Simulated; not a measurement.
**C2H5AlO: single points with varied inputs**

Aim: run C2H5AlO under a spread of inputs, and see what each costs and gives.

Computed with an electronic-structure code, Gaussian basis. Level: the settings change from run to run.

## (1) The molecule

The structure was relaxed beforehand with PBE0-D4 in a triple-zeta def2 set.

SMILES `[CH3][AlH][CH]=O`, 9 atoms, charge 0, spin multiplicity 1.

Atoms are counted from 1 here; the program's logs count them from 0.

Bond lengths: C1–Al2 1.941 Å, C1–H5 1.095 Å, C1–H6 1.092 Å, C1–H7 1.095 Å, Al2–C3 2.033 Å, Al2–H8 1.592 Å, C3–O4 1.213 Å, C3–H9 1.121 Å. Angles: Al2–C1–H5 110.9°, Al2–C1–H6 111.3°, Al2–C1–H7 111.5°, H5–C1–H6 108.1°, H5–C1–H7 106.4°, H6–C1–H7 108.5°, C1–Al2–C3 116.8°, C1–Al2–H8 124.0°, C3–Al2–H8 119.3°, Al2–C3–O4 118.0°, Al2–C3–H9 124.5°, O4–C3–H9 117.6°.

## (2) wB97M-V/def2-TZVP

Set apart from the defaults: the search for lower states set to off.

Contents of in.yaml:

```yaml
crystal:
  periodic: [false, false, false]
  atoms:
    - {symbol: C, position_ang: [-0.623688, 0.804073, -1.111927]}
    - {symbol: Al, position_ang: [-0.021588, -0.783553, -0.171007]}
    - {symbol: C, position_ang: [0.889735, -0.494540, 1.623256]}
    - {symbol: O, position_ang: [0.949778, 0.636847, 2.055435]}
    - {symbol: H, position_ang: [-0.088152, 0.923714, -2.060005]}
    - {symbol: H, position_ang: [-0.462020, 1.704550, -0.515251]}
    - {symbol: H, position_ang: [-1.687203, 0.741211, -1.363623]}
    - {symbol: H, position_ang: [-0.205776, -2.266219, -0.720574]}
    - {symbol: H, position_ang: [1.337312, -1.312385, 2.246496]}
basis:
  gaussian: {orbitals: def2-TZVP}
hamiltonian: {xc: {name: wB97M-V}}
scf: {lower_state_search: off}
output: {forces: true}
```

Command:

```sh
> dft run in.yaml --threads 2 --pin off --events-out ev --progress --plain --max-ram 4352MiB
```

Log, shortened:

```text
Functional definition: wB97M-V
  name "wB97M-V"
  cite "Mardirossian & Head-Gordon, J. Chem. Phys. 144, 214110 (2016) doi:10.1063/1.4952647"
  cite "Becke, J. Chem. Phys. 107, 8554 (1997) doi:10.1063/1.475007"
  cite "Vydrov & Van Voorhis, J. Chem. Phys. 133, 244103 (2010) doi:10.1063/1.3521275"
  # Of w^i u^j: cxij and so on, Table III.
[...]
  gx(w, u) = 1 - cx + cx01*u + cx10*w
  gss(w, u) = css00 + css04*u^4 + css10*w + css20*w^2 + css43*w^4*u^3
  gos(w, u) = cos00 + cos10*w + (cos20 + cos21*u)*w^2 + (cos60 + cos61*u)*w^6
[...]
      + integral(e_c_pw_mod_opposite_spin*gos(b97_w_opposite, b97_u_opposite)) + vv10(b, c)
[...]
990 factors; their error is unknown
273 factors; integrals over basis functions are off by at most 1.4e-5 eV
[...]
mean field -10798.14644729 eV, -396.8245626913 hartree, gradient 6.6e-6 eV, S^2 0.000000; 0 other end points of the search recorded, 0 dependent functions left out
[...]
reference -10798.14649813 eV, -396.8245645596 hartree; 19, 19 occupied and 141, 141 virtual orbitals, 990 factors
Total energy: -10798.14649813 eV, -396.8245645596 hartree
Atom 0 at    -0.623688     0.804073    -1.111927 Å, force     0.000477     0.005645    -0.001313 eV/Å
Atom 1 at    -0.021588    -0.783553    -0.171007 Å, force     0.001108    -0.058656     0.003545 eV/Å
Atom 2 at     0.889735    -0.494540     1.623256 Å, force    -0.027616    -0.290785    -0.131629 eV/Å
Atom 3 at     0.949778     0.636847     2.055435 Å, force     0.006875     0.171039     0.058422 eV/Å
Atom 4 at    -0.088152     0.923714    -2.060005 Å, force    -0.027977    -0.003900     0.050146 eV/Å
Atom 5 at    -0.462020     1.704550    -0.515251 Å, force    -0.010417    -0.046878    -0.035134 eV/Å
Atom 6 at    -1.687203     0.741211    -1.363623 Å, force     0.055933     0.006221     0.015068 eV/Å
Atom 7 at    -0.205776    -2.266219    -0.720574 Å, force     0.024724     0.138611     0.061308 eV/Å
Atom 8 at     1.337312    -1.312385     2.246496 Å, force    -0.023107     0.078702    -0.020414 eV/Å
Dipole moment:    -0.095103    -0.276389    -0.280251 e Å
Checks for a lower state left out: stability, starts, cluster_reference, orbital_swaps, neighbouring_geometries, increment
```

Run time: 8 s. Hardware: 2 threads of Arm Neoverse V1, shared host.

Largest force 0.320 eV/Å, dipole 1.95 D.

## (3) HF/def2-SVP

This run has atoms shaken by 0.15 Å, the search for lower states set to full.

Contents of in.yaml:

```yaml
crystal:
  periodic: [false, false, false]
  atoms:
    - {symbol: C, position_ang: [-0.727037, 0.784242, -1.074558]}
    - {symbol: Al, position_ang: [0.091573, -0.705254, -0.248642]}
    - {symbol: C, position_ang: [0.888799, -0.175022, 1.606053]}
    - {symbol: O, position_ang: [0.660045, 0.722938, 2.166141]}
    - {symbol: H, position_ang: [-0.172144, 0.790296, -2.138144]}
    - {symbol: H, position_ang: [-0.785851, 1.845904, -0.348173]}
    - {symbol: H, position_ang: [-1.728870, 0.682896, -1.438717]}
    - {symbol: H, position_ang: [-0.460306, -2.164146, -0.572046]}
    - {symbol: H, position_ang: [1.151788, -1.005886, 2.544575]}
basis:
  gaussian: {orbitals: def2-SVP}
hamiltonian: {xc: {name: HF}}
scf: {lower_state_search: full}
output: {forces: true}
```

The command is unchanged.

Log, shortened:

```text
Functional definition: HF
  name "HF"
  cite "Fock, Z. Phys. 61, 126 (1930) doi:10.1007/BF01340294"
  parent pbe
[...]
841 factors; integrals over basis functions are off by at most 1.2e-3 eV
[...]
mean field -10751.26309522 eV, -395.1016312813 hartree, gradient 9.8e-6 eV, S^2 0.000000; 0 other end points of the search recorded, 0 dependent functions left out
[...]
reference -10751.26309522 eV, -395.1016312813 hartree; 19, 19 occupied and 66, 66 virtual orbitals, 841 factors
Total energy: -10751.26309522 eV, -395.1016312813 hartree
Atom 0 at    -0.727037     0.784242    -1.074558 Å, force     0.653330     3.457304    -0.662036 eV/Å
Atom 1 at     0.091573    -0.705254    -0.248642 Å, force    -0.407326    -0.375373     1.372916 eV/Å
Atom 2 at     0.888799    -0.175022     1.606053 Å, force     2.680568   -14.266240    -2.696725 eV/Å
Atom 3 at     0.660045     0.722938     2.166141 Å, force    -3.237857    14.079985     5.241596 eV/Å
Atom 4 at    -0.172144     0.790296    -2.138144 Å, force    -0.669530     1.143240     2.381499 eV/Å
Atom 5 at    -0.785851     1.845904    -0.348173 Å, force     0.932057    -3.174275    -2.851539 eV/Å
Atom 6 at    -1.728870     0.682896    -1.438717 Å, force    -0.978135    -0.502341     0.112539 eV/Å
Atom 7 at    -0.460306    -2.164146    -0.572046 Å, force     0.600969     0.018887     0.014300 eV/Å
Atom 8 at     1.151788    -1.005886     2.544575 Å, force     0.425925    -0.381188    -2.912549 eV/Å
Dipole moment:     0.119468    -0.217633    -0.587548 e Å
```

Wall time 0.6 s (2 threads of Arm Neoverse V1, shared host).

Largest force 15.369 eV/Å, dipole 3.06 D.

## (4) wB97X/def2-mTZVP

Set apart from the defaults: a grid of angular degree 11, relativity set to none.

Contents of in.yaml:

```yaml
crystal:
  periodic: [false, false, false]
  atoms:
    - {symbol: C, position_ang: [-0.623688, 0.804073, -1.111927]}
    - {symbol: Al, position_ang: [-0.021588, -0.783553, -0.171007]}
    - {symbol: C, position_ang: [0.889735, -0.494540, 1.623256]}
    - {symbol: O, position_ang: [0.949778, 0.636847, 2.055435]}
    - {symbol: H, position_ang: [-0.088152, 0.923714, -2.060005]}
    - {symbol: H, position_ang: [-0.462020, 1.704550, -0.515251]}
    - {symbol: H, position_ang: [-1.687203, 0.741211, -1.363623]}
    - {symbol: H, position_ang: [-0.205776, -2.266219, -0.720574]}
    - {symbol: H, position_ang: [1.337312, -1.312385, 2.246496]}
basis:
  gaussian: {orbitals: def2-mTZVP, final_grid: {core_spheres: 5, valence_spheres: 4, degree: 11}}
hamiltonian: {xc: {name: wB97X}, pseudopotentials: {relativity: none}}
```

Same command.

Log, shortened:

```text
Functional definition: wB97X
  name "wB97X"
  cite "Chai & Head-Gordon, J. Chem. Phys. 128, 084106 (2008) doi:10.1063/1.2834918"
  cite "Becke, J. Chem. Phys. 107, 8554 (1997) doi:10.1063/1.475007"
[...]
  # The coefficients of nought are those of the uniform gas.
[...]
      + exact_x_lr(omega)
[...]
      + integral(e_c_pw_opposite_spin*poly(b97_u_opposite, 1, cos1, cos2, cos3, cos4))
974 factors; their error is unknown
282 factors; integrals over basis functions are off by at most 1.5e-5 eV
[...]
mean field -10798.65833965 eV, -396.8433743887 hartree, gradient 3.5e-5 eV, S^2 0.000000; 0 other end points of the search recorded, 0 dependent functions left out
reference -10798.65830952 eV, -396.8433732813 hartree; 19, 19 occupied and 80, 80 virtual orbitals, 974 factors
Total energy: -10798.65830952 eV, -396.8433732813 hartree
```

Wall time 1.2 s (2 threads of Arm Neoverse V1, shared host).

## (5) B2GP-PLYP/aug-cc-pVTZ

in.yaml, as its differences from that of step 4:

```diff
@@ -13,3 +13,4 @@
 basis:
-  gaussian: {orbitals: def2-mTZVP, final_grid: {core_spheres: 5, valence_spheres: 4, degree: 11}}
-hamiltonian: {xc: {name: wB97X}, pseudopotentials: {relativity: none}}
+  gaussian: {orbitals: aug-cc-pVTZ}
+hamiltonian: {xc: {name: B2GP-PLYP}}
+output: {forces: true}
```

Same command.

Log, shortened:

```text
Functional definition: B2GP-PLYP
  name "B2GP-PLYP"
  cite "Karton, Tarnopolsky, Lamère, Schatz & Martin, J. Phys. Chem. A 112, 12868 (2008) doi:10.1021/jp801805p"
  cite "Becke, Phys. Rev. A 38, 3098 (1988) doi:10.1103/PhysRevA.38.3098"
  cite "Lee, Yang & Parr, Phys. Rev. B 37, 785 (1988) doi:10.1103/PhysRevB.37.785"
[...]
1742 factors; integrals over basis functions are off by at most 1.1e-3 eV
[...]
mean field -10784.70994345 eV, -396.3307802828 hartree, gradient 7.5e-6 eV, S^2 0.000000; 0 other end points of the search recorded, 0 dependent functions left out
8 core orbitals not correlated: weight in the atoms' cores, before any rotation towards them, 1.000 or more for the frozen orbitals, at most 0.000 for the correlated occupied ones
reference -10784.71009531 eV, -396.3307858634 hartree; 11, 11 occupied and 284, 284 virtual orbitals, 1742 factors
second order -20.59738527 eV of doubles, -0.00000000 eV of singles
[...]
Total energy: -10792.12515400 eV, -396.6032842444 hartree
Atom 0 at    -0.623688     0.804073    -1.111927 Å, force    -0.066479     0.181469    -0.108338 eV/Å
Atom 1 at    -0.021588    -0.783553    -0.171007 Å, force     0.013052    -0.159058     0.008995 eV/Å
Atom 2 at     0.889735    -0.494540     1.623256 Å, force     0.013941    -0.830106    -0.205675 eV/Å
Atom 3 at     0.949778     0.636847     2.055435 Å, force     0.050781     0.663452     0.281954 eV/Å
Atom 4 at    -0.088152     0.923714    -2.060005 Å, force    -0.070236    -0.011372     0.124173 eV/Å
Atom 5 at    -0.462020     1.704550    -0.515251 Å, force    -0.029888    -0.117253    -0.094825 eV/Å
Atom 6 at    -1.687203     0.741211    -1.363623 Å, force     0.139658     0.013703     0.035387 eV/Å
Atom 7 at    -0.205776    -2.266219    -0.720574 Å, force     0.019864     0.105787     0.048206 eV/Å
Atom 8 at     1.337312    -1.312385     2.246496 Å, force    -0.070692     0.153378    -0.089877 eV/Å
Dipole moment:    -0.094567    -0.289262    -0.281341 e Å
```

It took 43 s on 2 threads of Arm Neoverse V1, shared host; peak memory 1.1 GiB.

Largest force 0.855 eV/Å, dipole 1.99 D.

## (6) B3LYP/def2-TZVPD

Set apart from the defaults: coordinates scaled by 1.25, a point charge of 0.50 e beside it, D4 dispersion, the search for lower states set to full.

Contents of in.yaml:

```yaml
crystal:
  periodic: [false, false, false]
  atoms:
    - {symbol: C, position_ang: [-0.779610, 1.005092, -1.389909]}
    - {symbol: Al, position_ang: [-0.026984, -0.979441, -0.213759]}
    - {symbol: C, position_ang: [1.112169, -0.618174, 2.029070]}
    - {symbol: O, position_ang: [1.187223, 0.796058, 2.569294]}
    - {symbol: H, position_ang: [-0.110189, 1.154643, -2.575006]}
    - {symbol: H, position_ang: [-0.577525, 2.130688, -0.644064]}
    - {symbol: H, position_ang: [-2.109003, 0.926514, -1.704529]}
    - {symbol: H, position_ang: [-0.257221, -2.832774, -0.900718]}
    - {symbol: H, position_ang: [1.671641, -1.640481, 2.808120]}
basis:
  gaussian: {orbitals: def2-TZVPD, point_charges: [{charge: 0.50, position_ang: [6.498, 0.669, 0.767]}]}
hamiltonian: {xc: {name: B3LYP}, dispersion: d4}
scf: {lower_state_search: full}
```

The command is unchanged.

Log, shortened:

```text
Functional definition: B3LYP
  name "B3LYP"
  cite "Stephens, Devlin, Chabalowski & Frisch, J. Phys. Chem. 98, 11623 (1994) doi:10.1021/j100096a001"
  cite "Becke, Phys. Rev. A 38, 3098 (1988) doi:10.1103/PhysRevA.38.3098"
  cite "Lee, Yang & Parr, Phys. Rev. B 37, 785 (1988) doi:10.1103/PhysRevB.37.785"
  cite "Vosko, Wilk & Nusair, Can. J. Phys. 58, 1200 (1980) doi:10.1139/p80-159"
[...]
1067 factors; their error is unknown
[...]
mean field -10793.60838844 eV, -396.6577921047 hartree, gradient 7.7e-5 eV, S^2 0.000000; 1 other end points of the search recorded, 0 dependent functions left out
reference -10793.60872398 eV, -396.6578044355 hartree; 19, 19 occupied and 183, 183 virtual orbitals, 1067 factors
Total energy: -10793.86986663 eV, -396.6674012509 hartree
```

It took 7 s on 2 threads of Arm Neoverse V1, shared host.

[end of part 1 of 2]
